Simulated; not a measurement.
**LaVO3 (Pm-3m): seeking the equilibrium cell**

Aim: the volume at which the pressure of LaVO3 (Pm-3m) vanishes.

Computed with an electronic-structure code (DFT PBE+U (U_eff = 3.2 eV on V 3d), scalar-relativistic, plane waves, PAW, unless a step's input says otherwise).

1 further run of the same task is left out (for a known fault of the program).

## Step 1: The system as given

The structure is cubic, space group Pm-3m (No. 221). The conventional cell has a = 3.910 Å, b = 3.910 Å, c = 3.910 Å, α = 90.00°, β = 90.00°, γ = 90.00°. La (site symmetry m-3m) has 12 O at 2.76 Å as nearest neighbours. V (site symmetry m-3m) has 6 O at 1.96 Å as nearest neighbours. O (site symmetry 4/mmm) has 2 V at 1.96 Å and 4 La at 2.76 Å as nearest neighbours.

Structure file:

```xyz
5
Lattice="3.9100 0.0000 0.0000 0.0000 3.9100 0.0000 0.0000 0.0000 3.9100" Properties=species:S:1:pos:R:3 pbc="T T T"
La    0.0000    0.0000    0.0000
V     1.9550    1.9550    1.9550
O     1.9550    1.9550    0.0000
O     0.0000    1.9550    1.9550
O     1.9550    0.0000    1.9550
```

Starting moments: V 2.00 μB.

## Step 2: First run, at the start cell

input.yaml reads:

```yaml
crystal:
  lattice:
    - [3.91, 0.0, 0.0]
    - [0.0, 3.91, 0.0]
    - [0.0, 0.0, 3.91]
  atoms:
    - { symbol: La, position: [0.0, 0.0, 0.0] }
    - { symbol: V, position: [0.5, 0.5, 0.5], spin: 2.0 }
    - { symbol: O, position: [0.5, 0.5, 0.0] }
    - { symbol: O, position: [0.0, 0.5, 0.5] }
    - { symbol: O, position: [0.5, 0.0, 0.5] }
basis:
  ecutwfc: 420
  ecutrho_ratio: 4
kpoints:
  mp_grid: { grid: [4, 4, 4] }
hamiltonian:
  xc: pbe
  hubbard: { sites: [{ species: V, l: d, u_eff: 3.25 }] }
scf:
  occupations: { method: gaussian, width: 0.05 }
output:
  forces: true
  stress: true
  eigenvalues: true
  populations: true
  hubbard: { sites: [{ species: La, l: f }, { species: V, l: d }] }
magnetization:
  spin_polarized: true
```

The run is started by

```console
$ dft run input.yaml --threads 8 --pin off --max-ram 22528MiB --backend cpu --events-out ev --progress --plain --runs-dir out
```

Output:

```text
Warning: RAYON_NUM_THREADS=8 ignored (pool sized by the plan → 8); use --threads N
La: projections on atomic orbitals take those of the free atom [Kr 4d10] 4f0 5s2 5p6 5d1 6s2, of charge +0.00 (hamiltonian.pseudopotentials.projection_atoms); the dataset's partial waves leave at most 1.9e-5 of an orbital's norm unspanned inside its sphere
V: projections on atomic orbitals take those of the free atom [Ne] 3s2 3p6 3d3 4s2, of charge +0.00 (hamiltonian.pseudopotentials.projection_atoms); the dataset's partial waves leave at most 5.8e-7 of an orbital's norm unspanned inside its sphere
O: projections on atomic orbitals take those of the free atom [He] 2s2 2p4, of charge +0.00 (hamiltonian.pseudopotentials.projection_atoms); the dataset's partial waves leave at most 1.9e-8 of an orbital's norm unspanned inside its sphere
Engine: dft, x86_64-unknown-linux-gnu
Pseudopotentials: kind: paw
Pseudopotential: La, paw, valence charge 11, recommended cutoff 420 eV (normal), La.paw
Pseudopotential: V, paw, valence charge 13, recommended cutoff 420 eV (normal), V.paw
Pseudopotential: O, paw, valence charge 6, recommended cutoff 420 eV (normal), O.paw
Functional definition: PBE
  parameter kappa = 0.804
  parameter beta = 0.06672455060314922
  exchange = pbe_x(kappa = kappa, mu = beta*pi^2/3)
  correlation = pbe_c(beta = beta)
Crystal: 5 atoms, lattice volume = 59.776 Å³
Basis set: ecut = 420 eV, 1189 PW (Γ), exchange–correlation on 54×54×54 points (8 copies of the dense FFT grid, shifted against one another)
Bands: 27, of which v1, the nominal top of the filled ones, is band 21 counted from 1 (20 counted from 0)
Symmetry: 48 space group operations
Space group: Pm-3m (ITA 221), of the structure as read, at distance tolerance 3.9e-5 Å
Magnetic group: BNS 221.92 (UNI 1594), of the structure as read, at distance tolerance 3.9e-5 Å
k-points: 10 of 64
Non-local potential: La, projectors of the file, l = 0: 3, l = 1: 2, l = 2: 2, l = 3: 3
Non-local potential: V, projectors of the file, l = 0: 3, l = 1: 2, l = 2: 3, l = 3: 1
Non-local potential: O, projectors of the file, l = 0: 2, l = 1: 2, l = 2: 1
PAW form: soft (Blöchl's): semilocal exchange-correlation on the pseudo side does not see the compensation charge
PAW one-centre angular grid: La, 590 points (default); XC on 64 Gauss nodes
PAW one-centre angular grid: V, 590 points (default); XC on 64 Gauss nodes
PAW one-centre angular grid: O, 110 points (default); XC on 64 Gauss nodes
Initial density: superposition of atomic densities (chi_scale 0.1, normalization cell, long waves kept (reshape's long-wave potential 0.00 eV rms))
Starting moments: Σ|m| = 2 μB on 1 of 5 sites
Initial wavefunctions: pseudopotential atomic-orbital guess
Functional: x = pbe(κ = 0.804, μ = 0.2195149727645171), c = pbe(β = 0.06672455060314922)
iter 1 solved again at ethr=2.67e-3 eV; its pass at ethr=3.10e-3 eV (dr2=1.12e0 eV) is discarded
SCF iter   1: F=—  HF=-10868.377394 eV  |F-HF|=—  |Δ(HF+E_count)|=         —  Δρ=3.55e-2 (↑3.55e-2 ↓2.24e-2)  dr2=1.12e0  dr2_m=1.27e-1  M=2.000 μB ∫|m|=2.257 μB  β_m=1.00  ethr=2.67e-3  ⟨swp⟩=1.0  Hψ=2600  notcnv=0
preconditioner: auto → Kerker (q_TF=auto, 2.572 Å⁻¹)  [metal: Δε(μ)=0.037 eV  Ē_g=10.302 eV  σ=0.050 eV  W_gap=0.40  n_scr=18 (ndim 8)  ℏωp=27.2 eV  f_vac=0.000  D(μ)=5.72/eV (n_scr^D=80)]
spin=Collinear: Kerker preconditioning applied to the charge; magnetization (m = ρ↑ − ρ↓) channel mixes plain (no charge-response kernel on spin).
SCF iter   2: F=—  HF=-10868.610122 eV  |F-HF|=—  |Δ(HF+E_count)|=   2.33e-1  Δρ=1.66e-2 (↑1.66e-2 ↓1.45e-2)  dr2=3.62e-1  dr2_m=7.38e-3  M=2.000 μB ∫|m|=2.248 μB  β_m=1.00  ethr=2.67e-3  ⟨swp⟩=2.4  Hψ=857  notcnv=0
SCF iter   3: F=—  HF=-10868.796256 eV  |F-HF|=—  |Δ(HF+E_count)|=   1.86e-1  Δρ=8.97e-3 (↑8.97e-3 ↓8.03e-3)  dr2=1.24e-1  dr2_m=1.14e-3  M=2.000 μB ∫|m|=2.222 μB  β_m=1.00  ethr=8.62e-4  ⟨swp⟩=2.4  Hψ=828  notcnv=0  defer=1
SCF iter   4: F=—  HF=-10868.901604 eV  |F-HF|=—  |Δ(HF+E_count)|=   1.05e-1  Δρ=2.73e-3 (↑2.73e-3 ↓2.17e-3)  dr2=1.16e-2  dr2_m=2.90e-4  M=2.000 μB ∫|m|=2.209 μB  β_m=0.30  ethr=2.96e-4  ⟨swp⟩=2.6  Hψ=1030  notcnv=0  defer=3
SCF iter   5: F=—  HF=-10868.949330 eV  |F-HF|=—  |Δ(HF+E_count)|=   4.77e-2  Δρ=1.77e-3 (↑1.77e-3 ↓1.68e-3)  dr2=5.14e-3  dr2_m=3.47e-4  M=2.000 μB ∫|m|=2.204 μB  β_m=1.00  ethr=2.76e-5  ⟨swp⟩=2.5  Hψ=941  notcnv=0  defer=16
SCF iter   6: F=—  HF=-10868.977600 eV  |F-HF|=—  |Δ(HF+E_count)|=   2.83e-2  Δρ=8.60e-4 (↑8.60e-4 ↓6.68e-4)  dr2=8.64e-4  dr2_m=7.10e-5  M=2.000 μB ∫|m|=2.198 μB  β_m=0.30  ethr=1.22e-5  ⟨swp⟩=2.6  Hψ=976  notcnv=0  defer=16
SCF iter   7: F=—  HF=-10868.991175 eV  |F-HF|=—  |Δ(HF+E_count)|=   1.36e-2  Δρ=6.68e-4 (↑6.68e-4 ↓4.22e-4)  dr2=3.55e-4  dr2_m=9.19e-5  M=2.000 μB ∫|m|=2.196 μB  β_m=0.30  ethr=2.06e-6  ⟨swp⟩=2.1  Hψ=903  notcnv=0  defer=16
SCF iter   8: F=—  HF=-10868.998386 eV  |F-HF|=—  |Δ(HF+E_count)|=   7.21e-3  Δρ=5.43e-4 (↑5.43e-4 ↓4.11e-4)  dr2=3.40e-5  dr2_m=1.11e-4  M=2.000 μB ∫|m|=2.192 μB  β_m=0.30  ethr=8.45e-7  ⟨swp⟩=2.1  Hψ=952  notcnv=0  defer=16
SCF iter   9: F=—  HF=-10869.002284 eV  |F-HF|=—  |Δ(HF+E_count)|=   3.90e-3  Δρ=5.03e-4 (↑5.03e-4 ↓3.64e-4)  dr2=1.99e-5  dr2_m=9.62e-5  M=2.000 μB ∫|m|=2.190 μB  β_m=0.30  ethr=8.09e-8  ⟨swp⟩=2.5  Hψ=930  notcnv=0  defer=16
SCF iter  10: F=—  HF=-10869.004433 eV  |F-HF|=—  |Δ(HF+E_count)|=   2.15e-3  Δρ=4.22e-4 (↑4.22e-4 ↓3.50e-4)  dr2=1.61e-5  dr2_m=7.98e-5  M=2.000 μB ∫|m|=2.187 μB  β_m=0.30  ethr=4.74e-8  ⟨swp⟩=2.4  Hψ=944  notcnv=0  defer=16
SCF iter  11: F=—  HF=-10869.005611 eV  |F-HF|=—  |Δ(HF+E_count)|=   1.18e-3  Δρ=3.72e-4 (↑3.72e-4 ↓3.10e-4)  dr2=1.11e-5  dr2_m=6.24e-5  M=2.000 μB ∫|m|=2.186 μB  β_m=0.30  ethr=3.83e-8  ⟨swp⟩=2.5  Hψ=922  notcnv=0  defer=16
Mixer restart at iter 11: flushing history
spin-set hold released at iteration 11 (site moments contracting): the magnetisation degrees of freedom join the quasi-Newton model from the next iteration; the mixer history was flushed
SCF iter  12: F=—  HF=-10869.006257 eV  |F-HF|=—  |Δ(HF+E_count)|=   6.46e-4  Δρ=3.41e-4 (↑3.41e-4 ↓2.54e-4)  dr2=1.37e-5  dr2_m=4.70e-5  M=2.000 μB ∫|m|=2.185 μB  β_m=0.65  ethr=2.65e-8  ⟨swp⟩=2.1  Hψ=912  notcnv=0  defer=16
SCF iter  13: F=—  HF=-10869.007055 eV  |F-HF|=—  |Δ(HF+E_count)|=   7.98e-4  Δρ=1.13e-4 (↑1.13e-4 ↓6.87e-5)  dr2=2.87e-6  dr2_m=3.74e-6  M=2.000 μB ∫|m|=2.180 μB  β_m=0.82  ethr=2.65e-8  ⟨swp⟩=2.8  Hψ=1013  notcnv=0  defer=16
SCF iter  14: F=—  HF=-10869.007058 eV  |F-HF|=—  |Δ(HF+E_count)|=   2.43e-6  Δρ=3.20e-5 (↑3.20e-5 ↓1.59e-5)  dr2=6.44e-7  dr2_m=2.53e-7  M=2.000 μB ∫|m|=2.179 μB  β_m=0.90  ethr=6.84e-9  ⟨swp⟩=2.0  Hψ=922  notcnv=0  defer=16
SCF iter  15: F=—  HF=-10869.007058 eV  |F-HF|=—  |Δ(HF+E_count)|=   9.42e-8  Δρ=1.41e-5 (↑9.25e-6 ↓1.41e-5)  dr2=1.86e-7  dr2_m=1.15e-8  M=2.000 μB ∫|m|=2.179 μB  β_m=0.83  ethr=1.53e-9  ⟨swp⟩=2.0  Hψ=805  notcnv=0  defer=16
SCF iter  16: F=-10869.007058 eV  HF=-10869.007058 eV  |F-HF|=1.66e-8  |Δ(HF+E_count)|=   3.43e-8  Δρ=5.02e-6 (↑5.02e-6 ↓1.86e-6)  dr2=2.38e-8  dr2_m=2.27e-9  M=2.000 μB ∫|m|=2.179 μB  ethr=2.38e-10  ⟨swp⟩=6.5  Hψ=2141  notcnv=0
SCF 1 converged in 16 iterations: F = -10869.007058 eV  dr2 = 2.38e-8
Symmetry: 12 space group operations
k-points: 13 of 64
Initial density: read from a saved state, or passed on in memory by an earlier SCF of this step, an earlier step, the calling program or the single point that the run made first
Starting moments: Σ|m| = 2 μB on 1 of 5 sites; this step starts from the density that it was given
SCF iter   1: F=—  HF=-10869.098914 eV  |F-HF|=—  |Δ(HF+E_count)|=         —  Δρ=3.63e-2 (↑3.63e-2 ↓3.36e-6)  dr2=2.66e-1  dr2_m=1.80e-1  M=2.000 μB ∫|m|=2.089 μB  ethr=2.38e-6  ⟨swp⟩=1.7  Hψ=4714  notcnv=0
preconditioner: auto → Resta (q_TF=auto, 2.572 Å⁻¹)  ε∞=7.0  [insulator: Δε(μ)=0.494 eV  Ē_g=11.057 eV  σ=0.050 eV  W_gap=0.50  n_scr=18 (ndim 8)  ℏωp=27.2 eV  f_vac=0.000  D(μ)=0.35/eV (n_scr^D=0)  ε∞_Penn≈7.0]
spin=Collinear: Resta preconditioning applied to the charge; magnetization (m = ρ↑ − ρ↓) channel mixes plain (no charge-response kernel on spin).
SCF iter   2: F=—  HF=-10869.261004 eV  |F-HF|=—  |Δ(HF+E_count)|=         —  Δρ=1.00e-2 (↑1.00e-2 ↓8.35e-3)  dr2=1.35e-1  dr2_m=3.60e-3  M=2.000 μB ∫|m|=2.085 μB  ethr=2.38e-6  ⟨swp⟩=1.5  Hψ=5379  notcnv=0
preconditioner: auto → Kerker (q_TF=auto, 2.572 Å⁻¹)  [metal: Δε(μ)=0.000 eV  Ē_g=10.923 eV  σ=0.050 eV  W_gap=0.00  n_scr=18 (ndim 8)  ℏωp=27.2 eV  f_vac=0.000  D(μ)=0.35/eV (n_scr^D=0)]
spin=Collinear: Kerker preconditioning applied to the charge; magnetization (m = ρ↑ − ρ↓) channel mixes plain (no charge-response kernel on spin).
SCF iter   3: F=—  HF=-10869.238774 eV  |F-HF|=—  |Δ(HF+E_count)|=   2.22e-2  Δρ=2.55e-3 (↑2.55e-3 ↓1.41e-3)  dr2=8.25e-3  dr2_m=5.18e-4  M=2.000 μB ∫|m|=2.067 μB  ethr=2.38e-6  ⟨swp⟩=1.2  Hψ=2765  notcnv=0
SCF iter   4: F=—  HF=-10869.238347 eV  |F-HF|=—  |Δ(HF+E_count)|=   4.27e-4  Δρ=1.01e-3 (↑1.01e-3 ↓7.24e-4)  dr2=1.54e-3  dr2_m=4.23e-5  M=2.000 μB ∫|m|=2.065 μB  ethr=2.38e-6  ⟨swp⟩=1.2  Hψ=2316  notcnv=0
SCF iter   5: F=—  HF=-10869.238157 eV  |F-HF|=—  |Δ(HF+E_count)|=   1.90e-4  Δρ=2.13e-4 (↑2.13e-4 ↓1.60e-4)  dr2=3.92e-5  dr2_m=4.01e-6  M=2.000 μB ∫|m|=2.064 μB  ethr=2.38e-6  ⟨swp⟩=1.4  Hψ=2053  notcnv=0
SCF iter   6: F=—  HF=-10869.238155 eV  |F-HF|=—  |Δ(HF+E_count)|=   2.09e-6  Δρ=2.89e-5 (↑2.89e-5 ↓1.77e-5)  dr2=8.25e-7  dr2_m=6.09e-8  M=2.000 μB ∫|m|=2.064 μB  ethr=9.32e-8  ⟨swp⟩=1.1  Hψ=1894  notcnv=0
SCF iter   7: F=-10869.238155 eV  HF=-10869.238155 eV  |F-HF|=1.29e-8  |Δ(HF+E_count)|=   1.97e-7  Δρ=3.76e-6 (↑3.76e-6 ↓2.09e-6)  dr2=1.56e-8  dr2_m=7.83e-10  M=2.000 μB ∫|m|=2.064 μB  ethr=2.38e-10  ⟨swp⟩=2.0  Hψ=1972  notcnv=0
SCF iter   8: F=-10869.238155 eV  HF=-10869.238155 eV  |F-HF|=1.28e-8  |Δ(HF+E_count)|=  8.73e-11  Δρ=3.75e-6 (↑3.75e-6 ↓2.09e-6)  dr2=1.56e-8  dr2_m=7.87e-10  M=2.000 μB ∫|m|=2.064 μB  ethr=3.72e-11  ⟨swp⟩=1.8  Hψ=2376  notcnv=0
SCF 2 converged in 8 iterations: F = -10869.238155 eV  dr2 = 1.56e-8
iter 1 solved again at ethr=8.81e-8 eV; its pass at ethr=3.10e-3 eV (dr2=3.70e-5 eV) is discarded
SCF iter   1: F=—  HF=-10869.238155 eV  |F-HF|=—  |Δ(HF+E_count)|=         —  Δρ=3.92e-6 (↑3.92e-6 ↓2.37e-6)  dr2=1.68e-8  dr2_m=7.56e-10  M=2.000 μB ∫|m|=2.064 μB  β_m=0.30  ethr=8.81e-8  ⟨swp⟩=3.5  Hψ=4778  notcnv=0
preconditioner: auto → Kerker (q_TF=auto, 2.572 Å⁻¹)  [metal: Δε(μ)=0.000 eV  Ē_g=11.014 eV  σ=0.050 eV  W_gap=0.00  n_scr=18 (ndim 8)  ℏωp=27.2 eV  f_vac=0.000  D(μ)=0.35/eV (n_scr^D=0)]
spin=Collinear: Kerker preconditioning applied to the charge; magnetization (m = ρ↑ − ρ↓) channel mixes plain (no charge-response kernel on spin).
SCF iter   2: F=-10869.238155 eV  HF=-10869.238155 eV  |F-HF|=3.58e-9  |Δ(HF+E_count)|=   2.38e-8  Δρ=2.10e-6 (↑2.10e-6 ↓9.86e-7)  dr2=4.83e-9  dr2_m=4.16e-10  M=2.000 μB ∫|m|=2.064 μB  ethr=4.00e-11  ⟨swp⟩=5.2  Hψ=2614  notcnv=0
preconditioner: auto → Resta (q_TF=auto, 2.572 Å⁻¹)  ε∞=7.1  [insulator: Δε(μ)=0.488 eV  Ē_g=11.012 eV  σ=0.050 eV  W_gap=0.50  n_scr=18 (ndim 8)  ℏωp=27.2 eV  f_vac=0.000  D(μ)=0.35/eV (n_scr^D=0)  ε∞_Penn≈7.1]
spin=Collinear: Resta preconditioning applied to the charge; magnetization (m = ρ↑ − ρ↓) channel mixes plain (no charge-response kernel on spin).
SCF 3 converged in 2 iterations: F = -10869.238155 eV  dr2 = 4.83e-9
Symmetry: 4 space group operations
k-points: 24 of 64
Initial wavefunctions: those read from a saved state, or passed on in memory by an earlier step or the calling program
iter 1 solved again at ethr=1.15e-11 eV; its pass at ethr=2.38e-6 eV (dr2=4.84e-9 eV) is discarded
SCF iter   1: F=—  HF=-10869.238155 eV  |F-HF|=—  |Δ(HF+E_count)|=         —  Δρ=2.11e-6 (↑2.11e-6 ↓9.88e-7)  dr2=4.84e-9  dr2_m=4.16e-10  M=2.000 μB ∫|m|=2.064 μB  ethr=1.15e-11  ⟨swp⟩=1.0  Hψ=8640  notcnv=0
spin=Collinear: Resta preconditioning applied to the charge; magnetization (m = ρ↑ − ρ↓) channel mixes plain (no charge-response kernel on spin).
SCF iter   2: F=—  HF=-10869.238556 eV  |F-HF|=—  |Δ(HF+E_count)|=   4.01e-4  Δρ=1.58e-3 (↑1.58e-3 ↓1.04e-3)  dr2=4.21e-3  dr2_m=7.97e-5  M=2.000 μB ∫|m|=2.064 μB  ethr=2.38e-6  ⟨swp⟩=1.4  Hψ=7971  notcnv=0
preconditioner: auto → Kerker (q_TF=auto, 2.572 Å⁻¹)  [metal: Δε(μ)=0.011 eV  Ē_g=11.048 eV  σ=0.050 eV  W_gap=0.12  n_scr=18 (ndim 8)  ℏωp=27.2 eV  f_vac=0.000  D(μ)=0.35/eV (n_scr^D=0)]
spin=Collinear: Kerker preconditioning applied to the charge; magnetization (m = ρ↑ − ρ↓) channel mixes plain (no charge-response kernel on spin).
SCF iter   3: F=—  HF=-10869.237830 eV  |F-HF|=—  |Δ(HF+E_count)|=   7.26e-4  Δρ=4.98e-4 (↑4.98e-4 ↓4.68e-4)  dr2=4.50e-4  dr2_m=6.62e-6  M=2.000 μB ∫|m|=2.063 μB  ethr=2.38e-6  ⟨swp⟩=1.2  Hψ=4051  notcnv=0
SCF iter   4: F=—  HF=-10869.238159 eV  |F-HF|=—  |Δ(HF+E_count)|=   3.29e-4  Δρ=1.29e-4 (↑1.29e-4 ↓9.59e-5)  dr2=2.68e-5  dr2_m=6.16e-7  M=2.000 μB ∫|m|=2.064 μB  ethr=1.26e-6  ⟨swp⟩=1.2  Hψ=3231  notcnv=0
an SCF along what the orbitals of the run's state read of its open shells (or to have them read: on a GPU, or by another smearing), with 44 of the crystal's symmetry operations given up (24 k-points in place of 10), reached no lower state that the run goes on to. This is no proof of a minimum
SCF converged after 2 iterations
Magnetization: 2.0000 μB (22.0000 up, 20.0000 down)
Absolute magnetization: 2.0688 μB (∫|ρ↑−ρ↓|, with the PAW one-centre terms)
Spin contamination: 0.0092 ħ² per cell (⟨S²⟩ above its minimum at these occupations)
Per-site moments (μB) at R_I (Å): [(0.0370061156240985, 1.1404748497062531), (1.4535721103000563, 0.8064375), (0.007927229686052903, 0.8064375), (0.007927229686053116, 0.8064375), (0.007927229686053043, 0.8064375)]
Free energy (F): -10869.238155 eV
Harris-Foulkes:  -10869.238155 eV  (|F-HF|=3.58e-9)
Internal energy: -10869.237714 eV  (E = F + TS)
E sigma→0 (E₀):  -10869.237934 eV
Entropy (-TS):   -0.000441 eV (-0.088 meV/atom)
Fermi energy:    14.515618 eV
--- Per-component energies (eV) ---
  E_band       = -122.681136
  E_kinetic    = 1055.799169
  E_local      = -2362.741168  (includes V_loc(G=0)·N_el)
  E_nonlocal   = 195.611412
  E_hartree    = 978.607158
  E_xc         = -492.843160
  E_vxc        = -597.712141  (∫ρ·V_xc dr)
  E_hubbard    = 1.908663  (on-site DFT+U / exact-exchange correction)
  E_vhub       = -1.577875  (the Hubbard potential's part of the band-sum identity)
  E_paw        = -7004.751052  (= ΣΔE_a)
  E_vpaw       = -369.286655  (= ΣTr[D̂ρ^β])
  E_aug_tail   = 0.007735  (compensation charges beyond the density's cutoff)
  E_ewald      = -3240.836470
  E_smearing   = -0.000441  (= −TS)
  E_closure    = -0.000000  (closes the sum)
  Σ components = -10869.238155   (vs F -10869.238155, Δ=0.00e0)
--- Forces (eV/Å), atoms counted from 1 ---
  atom   1  La     0.00000000    -0.00000000     0.00000000
  atom   2  V     -0.00000000    -0.00000000    -0.00000000
  atom   3  O      0.00000000     0.00000000     0.00000000
  atom   4  O      0.00000000     0.00000000     0.00000000
  atom   5  O      0.00000000     0.00000000    -0.00000000
  max |Σ_I F_I| component: 4.00e-29 eV/Å
--- Stress (GPa, compression-positive) ---
        6.135819       1.323905      -1.323905
        1.323905       6.135819      -1.323905
       -1.323905      -1.323905       6.135819
  P = ⅓ Tr σ = 6.1358 GPa (61.358 kbar)
--- Band table (eV; the first three rows and the last of 26) ---
  k-point 0 ↑: bands = ["-51.0862", "-25.1810", "-24.8690", "-24.8690", "-18.8245", "-5.3440", "-4.1992", "-4.1992", "-2.3742", "-2.3410", "-2.3410", "9.0691", "9.1341", "9.1341", "10.5487", "10.5487", "10.5723", "11.6064", "11.6064", "11.8254", "11.8254", "11.8523", "14.3197", "15.2149", "15.2149", "16.0646", "16.2610"]
  k-point 1 ↑: bands = ["-51.0859", "-25.1856", "-24.8789", "-24.8682", "-18.7939", "-5.5587", "-4.2839", "-4.1734", "-2.3157", "-2.2992", "-1.8459", "8.5548", "8.9260", "8.9551", "9.6117", "9.8862", "9.9592", "10.5353", "11.3927", "11.4461", "12.1629", "13.0634", "15.0031", "15.6767", "15.8533", "16.1238", "16.2130"]
  k-point 2 ↑: bands = ["-51.0854", "-25.1906", "-24.8884", "-24.8674", "-18.7630", "-5.8364", "-4.1595", "-4.1472", "-2.2666", "-2.2563", "-1.4773", "8.0581", "8.6817", "8.7360", "9.1212", "9.4938", "9.5444", "9.5816", "11.2564", "11.2853", "12.3253", "13.8538", "15.5667", "15.8051", "16.0314", "16.1662", "16.1762"]
  k-point 12 ↓: bands = ["-49.2749", "-23.8810", "-22.9025", "-22.9025", "-18.6490", "-4.1525", "-4.1199", "-4.1199", "-2.8092", "-2.7657", "-2.7657", "7.2663", "8.7578", "8.7578", "9.1077", "9.2667", "9.2667", "11.8539", "11.8539", "11.9231", "15.9436", "15.9614", "15.9614", "16.2048", "16.4012", "16.4012", "16.4207"]
Occupation matrices written to <dir>
--- Löwdin populations: 5 sites ---
  site symbol       q [e]    m [muB]
     0     La     10.0392     0.0850
     1      V     11.6786     1.8770
     2      O      6.7149     0.0079
     3      O      6.7149     0.0079
     4      O      6.7149     0.0079
  spilling = 0.003278 (of n_electrons = 42.000000)
--- Occupation matrices: 2 shells (run DFT+U table (all-electron-ortho-atomic); ε = 1.53e-3) ---
  La0 f_4F: site group Oh (m-3m)
  La0 f_4F up     Tr n = 0.1459  λ = 0.009 0.013 0.013 0.019 0.029 0.029 0.033  [z3 0.33 (T1u 1.00) T1u(1.00) | 2× z3 0.33 (T1u 1.00) T1u(1.00) | xyz 1.00 (A2u 1.00) A2u(1.00) | 2× z(x2-y2) 0.33 (T2u 1.00) T2u(1.00) | z(x2-y2) 0.33 (T2u 1.00) T2u(1.00)]
  La0 f_4F dn     Tr n = 0.1165  λ = 0.009 0.009 0.009 0.010 0.027 0.027 0.027  [4× xyz 0.25 (T1u 0.75) T1u(0.75) | 3× z(x2-y2) 0.33 (T2u 1.00) T2u(1.00)]
  V1 d_3D: site group Oh (m-3m)
  V1 d_3D up     Tr n = 2.5946  λ = 0.159 0.252 0.252 0.966 0.966  [xz 0.33 (T2g 1.00) T2g(1.00) | 2× z2 0.50 (Eg 0.99) Eg(0.99) | 2× xz 0.33 (T2g 0.99) T2g(0.99)]
  V1 d_3D dn     Tr n = 0.7255  λ = 0.086 0.086 0.104 0.225 0.225  [2× xz 0.33 (T2g 1.00) T2g(1.00) | xz 0.33 (T2g 1.00) T2g(1.00) | 2× z2 0.50 (Eg 1.00) Eg(1.00)]
  Tr n, λ and their labels are of the run-group-symmetrised matrices; stabiliser: 12 of 96 elements of G0×{1,Θ} (closed), max defect 1.7e-15 at τ = 3.2e-4
```

Wall time 7.9 s (8 threads of Intel Xeon 6975P-C (Granite Rapids), shared host); peak memory 0.73 GiB.

Result: volume 11.955 Å³/atom, pressure 6.14 GPa, metallic, moments in the atoms' spheres V 1.45 μB.

[end of part 1 of 4]
